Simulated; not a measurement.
# TaOs3: which structure is lowest

Aim: relax 2 candidate structures of TaOs3 by the same steps and rank them by energy.

Program: an electronic-structure code. Level of theory: DFT PBE, scalar-relativistic, plane waves, PAW. These are calculated values, not measurements.

1 further run of the same task is left out (it didn't finish).

### Step 1. Starting point

The structure is hexagonal, space group P-6m2 (No. 187). The conventional cell has a = 2.788 Å, b = 2.788 Å, c = 9.087 Å, α = 90.00°, β = 90.00°, γ = 120.00°. Ta (site symmetry -6m2) is surrounded by 6 Ta at 2.79 Å and 6 Os at 2.89 Å. Os (site symmetry -6m2) is surrounded by 12 Os at 2.68 to 2.79 Å. Os (site symmetry 3m) is surrounded by 9 Os at 2.68 to 2.79 Å and 3 Ta at 2.89 Å.

As a file:

```
CELL_PARAMETERS angstrom
2.78765 0.00000 0.00000
-1.39382 2.41417 0.00000
0.00000 0.00000 9.08699
ATOMIC_POSITIONS crystal
Ta 0.66667 0.33333 0.00000
Os 0.66667 0.33333 0.50000
Os 0.33333 0.66667 0.26479
Os 0.33333 0.66667 0.73521
```

This is candidate A: structure listed in a database for this formula (P-6m2, No. 187).

### Step 2. Quick check of gap, pressure and forces (candidate A)

File input.yaml:

```yaml
crystal:
  lattice:
    - [2.7876457811, 0.0, 0.0]
    - [-1.3938228906, 2.4141720632, 0.0]
    - [0.0, 0.0, 9.086987]
  atoms:
    - { symbol: Ta, position: [0.66666667, 0.33333333, 0.0] }
    - { symbol: Os, position: [0.66666667, 0.33333333, 0.5] }
    - { symbol: Os, position: [0.33333333, 0.66666667, 0.264786] }
    - { symbol: Os, position: [0.33333333, 0.66666667, 0.735214] }
basis:
  ecutwfc: 420
kpoints:
  mp_grid: { grid: [6, 6, 2] }
hamiltonian:
  xc: pbe
scf:
  occupations: { method: gaussian, width: 0.1 }
  lower_state_search: "off"
output:
  forces: true
  stress: true
  eigenvalues: true
```

The run is started by

```console
$ dft run input.yaml --threads 1 --pin off --max-ram 2560MiB --backend cpu --events-out ev --progress --plain --runs-dir out
```

The log of the run (excerpt; [...] marks lines left out):

```text
[...]
SCF converged after 7 iterations
Free energy (F): -44085.710983 eV
[...]
E sigma→0 (E₀):  -44085.692977 eV
Entropy (-TS):   -0.036013 eV (-9.003 meV/atom)
Fermi energy:    23.288276 eV
[...]
--- Forces (eV/Å), atoms counted from 1 ---
  atom   1  Ta    -0.00000000     0.00000000     0.00000000
  atom   2  Os    -0.00000000     0.00000000     0.00000000
  atom   3  Os     0.00000000    -0.00000000     0.02582137
  atom   4  Os     0.00000000    -0.00000000    -0.02582137
[...]
--- Stress (GPa, compression-positive) ---
       -2.613064       0.000000       0.000000
        0.000000      -2.613064      -0.000000
        0.000000      -0.000000       3.113757
  P = ⅓ Tr σ = -0.7041 GPa (-7.041 kbar)
--- Band table (eV; the first three rows and the last of 14) ---
[...]
```

It took 2.1 s on 1 thread of Arm Neoverse V2, shared host; peak memory 0.3 GiB.

Read-out: pressure -0.7 GPa, largest force 0.03 eV/Å, gap on this mesh none (metal). The gap decides the next run's mesh: 18×18×6 points.

### Step 3. Full relaxation (candidate A)

input.yaml, as its differences from that of step 2:

```diff
@@ -13,3 +13,3 @@
 kpoints:
-  mp_grid: { grid: [6, 6, 2] }
+  mp_grid: { grid: [18, 18, 6] }
 hamiltonian:
@@ -18,3 +18,2 @@
   occupations: { method: gaussian, width: 0.1 }
-  lower_state_search: "off"
 output:
@@ -23 +22,6 @@
   eigenvalues: true
+relax:
+  adjacent_minimum: "off"
+  f_tol: 0.01
+  max_steps: 80
+  cell: { stress_tol: 0.05 }
```

The run is started by

```console
$ dft run input.yaml --threads 1 --pin off --max-ram 2560MiB --backend cpu --events-out ev --progress --plain --runs-dir out
```

The log of the run:

```text
Warning: RAYON_NUM_THREADS=1 ignored (pool sized by the plan → 1); use --threads N
Engine: dft, aarch64-unknown-linux-gnu
Pseudopotentials: kind: paw
Pseudopotential: Ta, paw, valence charge 13, recommended cutoff 420 eV (normal), Ta.paw
Pseudopotential: Os, paw, valence charge 16, recommended cutoff 420 eV (normal), Os.paw
Functional definition: PBE
  parameter kappa = 0.804
  parameter beta = 0.06672455060314922
  exchange = pbe_x(kappa = kappa, mu = beta*pi^2/3)
  correlation = pbe_c(beta = beta)
Crystal: 4 atoms, lattice volume = 61.154 Å³
Basis set: ecut = 420 eV, 1195 PW (Γ), exchange–correlation on 40×40×128 points (8 copies of the dense FFT grid, shifted against one another)
Bands: 37, of which v1, the nominal top of the filled ones, is band 31 counted from 1 (30 counted from 0)
Symmetry: 12 space group operations
Space group: P-6m2 (ITA 187), of the structure as read, at distance tolerance 3.9e-5 Å
k-points: 148 of 1944 (time reversal used)
Non-local potential: Ta, projectors of the file, l = 0: 3, l = 1: 2, l = 2: 2, l = 3: 1
Non-local potential: Os, projectors of the file, l = 0: 3, l = 1: 2, l = 2: 2, l = 3: 1
PAW form: soft (Blöchl's): semilocal exchange-correlation on the pseudo side does not see the compensation charge
PAW one-centre angular grid: Ta, 590 points (default); XC on 64 Gauss nodes
PAW one-centre angular grid: Os, 590 points (default); XC on 64 Gauss nodes
Initial density: superposition of atomic densities (neutral atoms: chi_scale 0, normalization atom), corrected by the library's trained network
Initial wavefunctions: pseudopotential atomic-orbital guess
Functional: x = pbe(κ = 0.804, μ = 0.2195149727645171), c = pbe(β = 0.06672455060314922)
SCF iter   1: F=—  HF=-44085.813414 eV  |F-HF|=—  |Δ(HF+E_count)|=         —  Δρ=1.16e-2  dr2=1.11e-1  ethr=1.77e-3  ⟨swp⟩=5.0  Hψ=18238  notcnv=0
preconditioner: auto → Kerker (q_TF=auto, 2.727 Å⁻¹)  [metal: Δε(μ)=0.010 eV  Ē_g=5.577 eV  σ=0.100 eV  W_gap=0.06  n_scr=24 (ndim 8)  ℏωp=25.6 eV  f_vac=0.000  D(μ)=2.18/eV (n_scr^D=6)]
SCF iter   2: F=—  HF=-44085.810211 eV  |F-HF|=—  |Δ(HF+E_count)|=   3.20e-3  Δρ=6.79e-3  dr2=5.15e-2  ethr=1.82e-4  ⟨swp⟩=1.0  Hψ=6660  notcnv=0
SCF iter   3: F=—  HF=-44085.806086 eV  |F-HF|=—  |Δ(HF+E_count)|=   4.12e-3  Δρ=9.65e-4  dr2=8.90e-4  ethr=8.45e-5  ⟨swp⟩=2.1  Hψ=6970  notcnv=0
SCF iter   4: F=—  HF=-44085.806048 eV  |F-HF|=—  |Δ(HF+E_count)|=   3.86e-5  Δρ=1.52e-4  dr2=2.90e-5  ethr=1.46e-6  ⟨swp⟩=1.7  Hψ=5814  notcnv=0
SCF iter   5: F=—  HF=-44085.806040 eV  |F-HF|=—  |Δ(HF+E_count)|=   7.85e-6  Δρ=4.34e-5  dr2=2.16e-6  ethr=4.76e-8  ⟨swp⟩=2.0  Hψ=7395  notcnv=0
SCF iter   6: F=-44085.806040 eV  HF=-44085.806040 eV  |F-HF|=3.87e-8  |Δ(HF+E_count)|=   1.50e-7  Δρ=9.04e-6  dr2=6.80e-8  ethr=1.64e-10  ⟨swp⟩=6.0  Hψ=22299  notcnv=0
SCF 1 converged in 6 iterations: F = -44085.806040 eV  dr2 = 6.80e-8
relax step   1: F+E_penalty+E_count = -44085.80603984 eV  Δ(F+E_penalty+E_count) = +0.000e0 eV  max|allowed force component| = 1.464e-1 eV/Å  Δτ_max = 0.0000 Å  P = -1.284 GPa  Ω = 61.154 Å³  (6 SCF iters, dr2 threshold 1.00e-7 eV, accepted)
Crystal: 4 atoms, lattice volume = 60.554 Å³
Basis set: ecut = 420 eV, 1183 PW (Γ), exchange–correlation on 40×40×128 points (8 copies of the dense FFT grid, shifted against one another)
Initial density: handed on by an earlier stage of this run
Initial wavefunctions: those handed on with the density
iter 1 solved again at ethr=1.19e-4 eV; its pass at ethr=3.10e-3 eV (dr2=7.27e-2 eV) is discarded
SCF iter   1: F=—  HF=-44085.804020 eV  |F-HF|=—  |Δ(HF+E_count)|=         —  Δρ=4.28e-3  dr2=7.06e-2  ethr=1.19e-4  ⟨swp⟩=1.0  Hψ=23303  notcnv=0
preconditioner: auto → Kerker (q_TF=auto, 2.732 Å⁻¹)  [metal: Δε(μ)=0.011 eV  Ē_g=5.643 eV  σ=0.100 eV  W_gap=0.06  n_scr=24 (ndim 8)  ℏωp=25.7 eV  f_vac=0.000  D(μ)=2.01/eV (n_scr^D=6)]
SCF iter   2: F=—  HF=-44085.800846 eV  |F-HF|=—  |Δ(HF+E_count)|=   3.17e-3  Δρ=2.31e-3  dr2=2.22e-2  ethr=1.16e-4  ⟨swp⟩=1.0  Hψ=5476  notcnv=0
SCF iter   3: F=—  HF=-44085.799442 eV  |F-HF|=—  |Δ(HF+E_count)|=   1.40e-3  Δρ=2.92e-4  dr2=1.72e-4  ethr=3.64e-5  ⟨swp⟩=1.0  Hψ=5476  notcnv=0
SCF iter   4: F=—  HF=-44085.799419 eV  |F-HF|=—  |Δ(HF+E_count)|=   2.29e-5  Δρ=5.00e-5  dr2=4.18e-6  ethr=2.81e-7  ⟨swp⟩=1.7  Hψ=6029  notcnv=0
iter 5 did not close the SCF: its close was put off for the readings that it lacked (scf_convergence_deferred on its scf_iter line)
SCF iter   5: F=-44085.799419 eV  HF=-44085.799419 eV  |F-HF|=1.89e-7  |Δ(HF+E_count)|=   4.26e-7  Δρ=1.18e-5  dr2=2.30e-7  ethr=6.85e-9  ⟨swp⟩=1.8  Hψ=6794  notcnv=0
SCF iter   6: F=-44085.799419 eV  HF=-44085.799419 eV  |F-HF|=1.14e-8  |Δ(HF+E_count)|=   3.75e-8  Δρ=3.02e-6  dr2=1.42e-8  ethr=3.78e-10  ⟨swp⟩=2.3  Hψ=18092  notcnv=0
SCF 2 converged in 6 iterations: F = -44085.799419 eV  dr2 = 1.42e-8
relax step   2: F+E_penalty+E_count = -44085.79941875 eV  Δ(F+E_penalty+E_count) = +6.621e-3 eV  max|allowed force component| = 2.453e-1 eV/Å  Δτ_max = 0.0222 Å  P = +2.697 GPa  Ω = 60.554 Å³  energy of the carried Pulay correction = +2.899e-4 eV  (6 SCF iters, dr2 threshold 4.00e-7 eV, rejected (line search))
Crystal: 4 atoms, lattice volume = 60.974 Å³
iter 1 solved again at ethr=5.60e-5 eV; its pass at ethr=3.10e-3 eV (dr2=3.41e-2 eV) is discarded
SCF iter   1: F=—  HF=-44085.810930 eV  |F-HF|=—  |Δ(HF+E_count)|=         —  Δρ=2.91e-3  dr2=3.46e-2  ethr=5.60e-5  ⟨swp⟩=1.0  Hψ=23538  notcnv=0
preconditioner: auto → Kerker (q_TF=auto, 2.728 Å⁻¹)  [metal: Δε(μ)=0.015 eV  Ē_g=5.596 eV  σ=0.100 eV  W_gap=0.09  n_scr=24 (ndim 8)  ℏωp=25.6 eV  f_vac=0.000  D(μ)=2.10/eV (n_scr^D=6)]
SCF iter   2: F=—  HF=-44085.809409 eV  |F-HF|=—  |Δ(HF+E_count)|=   1.52e-3  Δρ=1.55e-3  dr2=1.10e-2  ethr=5.60e-5  ⟨swp⟩=1.0  Hψ=5476  notcnv=0
SCF iter   3: F=—  HF=-44085.808733 eV  |F-HF|=—  |Δ(HF+E_count)|=   6.76e-4  Δρ=2.00e-4  dr2=8.60e-5  ethr=1.80e-5  ⟨swp⟩=1.0  Hψ=5477  notcnv=0
SCF iter   4: F=—  HF=-44085.808704 eV  |F-HF|=—  |Δ(HF+E_count)|=   2.83e-5  Δρ=3.57e-5  dr2=3.09e-6  ethr=1.41e-7  ⟨swp⟩=1.5  Hψ=5742  notcnv=0
SCF iter   5: F=—  HF=-44085.808710 eV  |F-HF|=—  |Δ(HF+E_count)|=   5.90e-6  Δρ=9.11e-6  dr2=1.18e-7  ethr=5.06e-9  ⟨swp⟩=2.0  Hψ=6851  notcnv=0
SCF iter   6: F=—  HF=-44085.808710 eV  |F-HF|=—  |Δ(HF+E_count)|=   2.14e-8  Δρ=2.16e-6  dr2=8.67e-9  ethr=1.93e-10  ⟨swp⟩=2.3  Hψ=7586  notcnv=0
SCF iter   7: F=—  HF=-44085.808710 eV  |F-HF|=—  |Δ(HF+E_count)|=  8.29e-10  Δρ=3.67e-7  dr2=1.46e-10  ethr=1.42e-11  ⟨swp⟩=2.2  Hψ=7384  notcnv=0
SCF iter   8: F=-44085.808710 eV  HF=-44085.808710 eV  |F-HF|=2.18e-11  |Δ(HF+E_count)|=  3.64e-11  Δρ=7.97e-8  dr2=3.84e-12  ethr=1.00e-12  ⟨swp⟩=4.1  Hψ=17390  notcnv=0
SCF 3 converged in 8 iterations: F = -44085.808710 eV  dr2 = 3.84e-12
relax step   3: F+E_penalty+E_count = -44085.80871007 eV  Δ(F+E_penalty+E_count) = -2.670e-3 eV  max|allowed force component| = 3.716e-3 eV/Å  Δτ_max = 0.0083 Å  P = -0.083 GPa  Ω = 60.974 Å³  energy of the carried Pulay correction = +8.681e-5 eV  (8 SCF iters, accepted)
Crystal: 4 atoms, lattice volume = 60.955 Å³
iter 1 solved again at ethr=1.35e-7 eV; its pass at ethr=3.10e-3 eV (dr2=8.24e-5 eV) is discarded
SCF iter   1: F=—  HF=-44085.808745 eV  |F-HF|=—  |Δ(HF+E_count)|=         —  Δρ=1.09e-4  dr2=8.13e-5  ethr=1.35e-7  ⟨swp⟩=1.0  Hψ=18320  notcnv=0
preconditioner: auto → Kerker (q_TF=auto, 2.729 Å⁻¹)  [metal: Δε(μ)=0.017 eV  Ē_g=5.592 eV  σ=0.100 eV  W_gap=0.10  n_scr=24 (ndim 8)  ℏωp=25.6 eV  f_vac=0.000  D(μ)=2.11/eV (n_scr^D=6)]
SCF iter   2: F=—  HF=-44085.808722 eV  |F-HF|=—  |Δ(HF+E_count)|=   2.24e-5  Δρ=5.98e-5  dr2=2.88e-5  ethr=1.33e-7  ⟨swp⟩=1.0  Hψ=5476  notcnv=0
SCF iter   3: F=—  HF=-44085.808720 eV  |F-HF|=—  |Δ(HF+E_count)|=   2.39e-6  Δρ=1.02e-5  dr2=3.89e-7  ethr=4.73e-8  ⟨swp⟩=1.0  Hψ=5481  notcnv=0
SCF iter   4: F=—  HF=-44085.808723 eV  |F-HF|=—  |Δ(HF+E_count)|=   3.36e-6  Δρ=2.06e-6  dr2=4.98e-9  ethr=6.38e-10  ⟨swp⟩=2.2  Hψ=6931  notcnv=0
iter 5 did not close the SCF: its close was put off for the readings that it lacked (scf_convergence_deferred on its scf_iter line)
SCF iter   5: F=-44085.808723 eV  HF=-44085.808723 eV  |F-HF|=3.35e-10  |Δ(HF+E_count)|=  8.51e-10  Δρ=4.76e-7  dr2=3.88e-10  ethr=8.16e-12  ⟨swp⟩=2.2  Hψ=7632  notcnv=0
SCF iter   6: F=-44085.808723 eV  HF=-44085.808723 eV  |F-HF|=1.46e-11  |Δ(HF+E_count)|=  1.02e-10  Δρ=1.14e-7  dr2=1.14e-11  ethr=1.00e-12  ⟨swp⟩=2.0  Hψ=12809  notcnv=0
SCF 4 converged in 6 iterations: F = -44085.808723 eV  dr2 = 1.14e-11
relax step   4: F+E_penalty+E_count = -44085.80872310 eV  Δ(F+E_penalty+E_count) = -1.303e-5 eV  max|allowed force component| = 6.461e-4 eV/Å  Δτ_max = 0.0001 Å  P = +0.023 GPa  Ω = 60.955 Å³  energy of the carried Pulay correction = +9.604e-5 eV  (6 SCF iters, dr2 threshold 1.82e-8 eV, accepted)
Initial wavefunctions: pseudopotential atomic-orbital guess (no wavefunctions were taken with the density)
iter 1 solved again at ethr=4.62e-8 eV; its pass at ethr=3.10e-3 eV (dr2=2.82e-5 eV) is discarded
SCF iter   1: F=—  HF=-44085.808631 eV  |F-HF|=—  |Δ(HF+E_count)|=         —  Δρ=1.31e-4  dr2=2.27e-7  ethr=4.62e-8  ⟨swp⟩=4.1  Hψ=33422  notcnv=0
preconditioner: auto → Kerker (q_TF=auto, 2.729 Å⁻¹)  [metal: Δε(μ)=0.018 eV  Ē_g=5.592 eV  σ=0.100 eV  W_gap=0.10  n_scr=24 (ndim 8)  ℏωp=25.6 eV  f_vac=0.000  D(μ)=2.11/eV (n_scr^D=6)]
SCF iter   2: F=—  HF=-44085.808628 eV  |F-HF|=—  |Δ(HF+E_count)|=   3.14e-6  Δρ=6.67e-5  dr2=5.82e-8  ethr=3.72e-10  ⟨swp⟩=2.0  Hψ=7595  notcnv=0
SCF iter   3: F=—  HF=-44085.808633 eV  |F-HF|=—  |Δ(HF+E_count)|=   4.58e-6  Δρ=6.70e-7  dr2=6.00e-11  ethr=9.54e-11  ⟨swp⟩=1.0  Hψ=5476  notcnv=0
iter 4 did not close the SCF: its close was put off for the readings that it lacked (scf_convergence_deferred on its scf_iter line)
SCF iter   4: F=-44085.808633 eV  HF=-44085.808633 eV  |F-HF|=2.91e-11  |Δ(HF+E_count)|=  2.91e-10  Δρ=1.62e-7  dr2=1.09e-11  ethr=1.00e-12  ⟨swp⟩=1.5  Hψ=5926  notcnv=0
iter 5 did not close the SCF: its close was put off for the readings that it lacked (scf_convergence_deferred on its scf_iter line)
SCF iter   5: F=-44085.808633 eV  HF=-44085.808633 eV  |F-HF|=0.00e0  |Δ(HF+E_count)|=  1.46e-11  Δρ=2.70e-8  dr2=5.32e-13  ethr=1.00e-12  ⟨swp⟩=1.0  Hψ=5476  notcnv=0
iter 6 did not close the SCF: its close was put off for the readings that it lacked (scf_convergence_deferred on its scf_iter line)
SCF iter   6: F=-44085.808633 eV  HF=-44085.808633 eV  |F-HF|=7.28e-12  |Δ(HF+E_count)|=    0.00e0  Δρ=3.75e-9  dr2=1.60e-14  ethr=1.00e-12  ⟨swp⟩=1.0  Hψ=5476  notcnv=0
iter 7 did not close the SCF: its close was put off for the readings that it lacked (scf_convergence_deferred on its scf_iter line)
SCF iter   7: F=-44085.808633 eV  HF=-44085.808633 eV  |F-HF|=7.28e-12  |Δ(HF+E_count)|=    0.00e0  Δρ=6.08e-10  dr2=4.84e-16  ethr=1.00e-12  ⟨swp⟩=1.0  Hψ=5476  notcnv=0
SCF iter   8: F=-44085.808633 eV  HF=-44085.808633 eV  |F-HF|=1.46e-11  |Δ(HF+E_count)|=    0.00e0  Δρ=1.59e-10  dr2=5.42e-17  ethr=1.00e-12  ⟨swp⟩=1.1  Hψ=11561  notcnv=0
SCF 5 converged in 8 iterations: F = -44085.808633 eV  dr2 = 5.42e-17
relax step   5: F+E_penalty+E_count = -44085.80863262 eV  Δ(F+E_penalty+E_count) = +9.048e-5 eV  max|allowed force component| = 6.444e-4 eV/Å  Δτ_max = 0.0000 Å  P = +0.025 GPa  Ω = 60.955 Å³  stress off target by 3.40e-2 GPa  SCF on the basis re-selected at this cell (its energy is not comparable with the rows above)  (8 SCF iters)
basis re-selected at this cell: Δ(F+E_penalty+E_count) = +9.048e-5 eV, ΔP = +0.001 GPa vs the last step (what re-selecting the basis moved, of the pressure what is left beyond the Pulay correction that the steps carried, after the strain that the cell walked since its last selection, with what the two solves' SCF thresholds leave and, on support functions, any second-order correction that the steps lacked; it is no measure of the basis error at this ecutwfc). This SCF's stress stands 3.40e-2 GPa from its target on what of the cell is left free (relax.cell.stress_tol is 5.00e-2 GPa) and its largest allowed force component is 6.44e-4 eV/Å (relax.f_tol is 1.00e-2 eV/Å): within both
SCF converged after 8 iterations
Free energy (F): -44085.808633 eV
Harris-Foulkes:  -44085.808633 eV  (|F-HF|=1.46e-11)
Internal energy: -44085.798070 eV  (E = F + TS)
E sigma→0 (E₀):  -44085.803352 eV
Entropy (-TS):   -0.010562 eV (-2.641 meV/atom)
Fermi energy:    23.359140 eV
--- Per-component energies (eV) ---
  E_band       = -359.408337
  E_kinetic    = 2050.272573
  E_local      = -3484.555026  (includes V_loc(G=0)·N_el)
  E_nonlocal   = 8.849374
  E_hartree    = 1431.501209
  E_xc         = -1018.339686
  E_vxc        = -1055.881680  (∫ρ·V_xc dr)
  E_paw        = -35431.789048  (= ΣΔE_a)
  E_vpaw       = -741.095945  (= ΣTr[D̂ρ^β])
  E_aug_tail   = -0.000051  (compensation charges beyond the density's cutoff)
  E_ewald      = -7641.737416
  E_smearing   = -0.010562  (= −TS)
  E_closure    = 0.000000  (closes the sum)
  Σ components = -44085.808633   (vs F -44085.808633, Δ=0.00e0)
--- Forces (eV/Å), atoms counted from 1 ---
  atom   1  Ta    -0.00000000     0.00000000    -0.00000000
  atom   2  Os     0.00000000     0.00000000    -0.00000000
  atom   3  Os     0.00000000    -0.00000000     0.00064443
  atom   4  Os     0.00000000    -0.00000000    -0.00064443
  max |Σ_I F_I| component: 5.55e-17 eV/Å
--- Stress (GPa, compression-positive) ---
        0.020012      -0.000000      -0.000000
       -0.000000       0.020012      -0.000000
       -0.000000      -0.000000       0.034026
  P = ⅓ Tr σ = 0.0247 GPa (0.247 kbar)
--- Band table (eV; the first three rows and the last of 148) ---
  k-point 0: bands = ["-63.2817", "-62.9139", "-62.9089", "-44.0864", "-22.9938", "-22.3967", "-22.3967", "-22.3607", "-22.0899", "-22.0188", "-22.0188", "-22.0060", "-22.0060", "-10.7529", "-9.8880", "-9.8880", "13.1831", "15.4285", "15.6721", "16.7665", "20.1837", "20.2324", "20.2324", "20.5241", "20.5241", "20.6704", "21.1621", "21.1621", "21.5865", "22.5051", "22.5051", "23.4765", "23.4765", "23.4871", "24.8555", "24.8555", "24.9486"]
  k-point 1: bands = ["-63.2817", "-62.9139", "-62.9089", "-44.0864", "-22.9935", "-22.3967", "-22.3967", "-22.3620", "-22.0890", "-22.0188", "-22.0188", "-22.0060", "-22.0060", "-10.7529", "-9.8880", "-9.8880", "13.2412", "15.1099", "15.8542", "16.8358", "20.2291", "20.2291", "20.2937", "20.5265", "20.5265", "20.7175", "21.1583", "21.1583", "21.5665", "22.5122", "22.5122", "23.2805", "23.5301", "23.5301", "24.5980", "24.5980", "25.1441"]
  k-point 2: bands = ["-63.2817", "-62.9139", "-62.9089", "-44.0864", "-22.9928", "-22.3967", "-22.3967", "-22.3644", "-22.0872", "-22.0188", "-22.0188", "-22.0060", "-22.0060", "-10.7530", "-9.8880", "-9.8880", "13.3858", "14.7031", "15.9728", "16.9571", "20.2231", "20.2231", "20.5303", "20.5303", "20.5329", "20.8581", "21.1520", "21.1520", "21.5349", "22.5228", "22.5228", "22.8070", "23.6931", "23.6931", "24.2699", "24.2699", "25.2954"]
  k-point 147: bands = ["-63.2251", "-62.8624", "-62.8623", "-43.9233", "-22.9218", "-22.8659", "-22.8129", "-22.4596", "-22.4538", "-22.4057", "-22.2740", "-22.2623", "-22.1599", "-10.9403", "-10.9357", "-10.4865", "17.6078", "17.9385", "18.3874", "18.4329", "18.6084", "19.3695", "19.3965", "20.0991", "20.2688", "20.4342", "21.3336", "21.8781", "22.1949", "23.2363", "24.5797", "24.7762", "24.9805", "25.3984", "25.6620", "27.2848", "29.2977"]
--- Relaxed structure (4 steps of the walk, 3 accepted, 1 SCFs on fresh bases) ---
  F+E_penalty+E_count = -44085.80863262 eV   max|allowed force component| = 6.444e-4 eV/Å   (the final SCF, on the basis selected at the relaxed cell)
  cell:  # Å, volume = 60.9546 Å³
    - [2.7813065902438376, 2.880186713700839e-11, -5.0921588180822265e-20]
    - [-1.390653295146862, 2.408682162849839, 2.546079409086875e-20]
    - [-1.659908920115629e-19, 3.5536540034101984e-33, 9.0986804051915]
  atoms:
    - { symbol: Ta, position: [0.6666666666666667, 0.3333333333333334, 6.357073449246931e-35] }
    - { symbol: Os, position: [0.6666666666666667, 0.3333333333333334, 0.5] }
    - { symbol: Os, position: [0.33333333333333337, 0.6666666666666667, 0.26570640453800104] }
    - { symbol: Os, position: [0.33333333333333337, 0.6666666666666667, 0.734293595461999] }
```

It took 2.1 min on 1 thread of Arm Neoverse V2, shared host; peak memory 0.51 GiB.

The steps of the relaxation:

| step | energy from step 1 (eV/cell) | largest force component (eV/Å) | pressure (GPa) | volume (Å³) |
| --- | --- | --- | --- | --- |
| 1 | 0.0000 | 0.1464 | -1.28 | 61.15 |
| 2 | 0.0066 | 0.2453 | 2.70 | 60.55 |
| 3 | -0.0027 | 0.0037 | -0.08 | 60.97 |
| 4 | -0.0027 | 0.0006 | 0.02 | 60.95 |
| 5 | -0.0026 | 0.0006 | 0.02 | 60.95 |

Step 1 is the start. Step 5 repeats the geometry before it on a plane-wave basis chosen anew for that cell, so its energy need not be comparable with the rows above. Step 2 was tried and not accepted.

|  | before | after | change |
| --- | --- | --- | --- |
| a (Å) | 2.788 | 2.781 | -0.2 % |
| b (Å) | 2.788 | 2.781 | -0.2 % |
| c (Å) | 9.087 | 9.099 | +0.1 % |
| volume (Å³/atom) | 15.29 | 15.24 | -0.3 % |
| shortest distance (Å) | 2.676 | 2.669 | -0.3 % |
| space group (0.01 Å) | P-6m2 | P-6m2 | same |

Forces and stress were held to the start's 12 operations: a distortion of lower symmetry was not tested.

### Step 4. Candidate B: BiF3 (D0_3) type (Fm-3m, No. 225)

Symmetry: Fm-3m, No. 225, cubic system. Conventional cell: a = 6.356 Å, b = 6.356 Å, c = 6.356 Å, α = 90.00°, β = 90.00°, γ = 90.00°. Ta (site symmetry m-3m) has 8 Os at 2.75 Å as nearest neighbours. Os (site symmetry m-3m) has 8 Os at 2.75 Å as nearest neighbours. Around Os (site symmetry -43m) lie 4 Ta at 2.75 Å and 4 Os at 2.75 Å.

```
Ta Os
1.0
     0.00000    3.17812    3.17812
     3.17812    0.00000    3.17812
     3.17812    3.17812    0.00000
Ta Os
1 3
Cartesian
  0.0000 0.0000 0.0000
  3.1781 3.1781 3.1781
  1.5891 1.5891 1.5891
  4.7672 4.7672 4.7672
```

(Continued in part 2 of 3.)
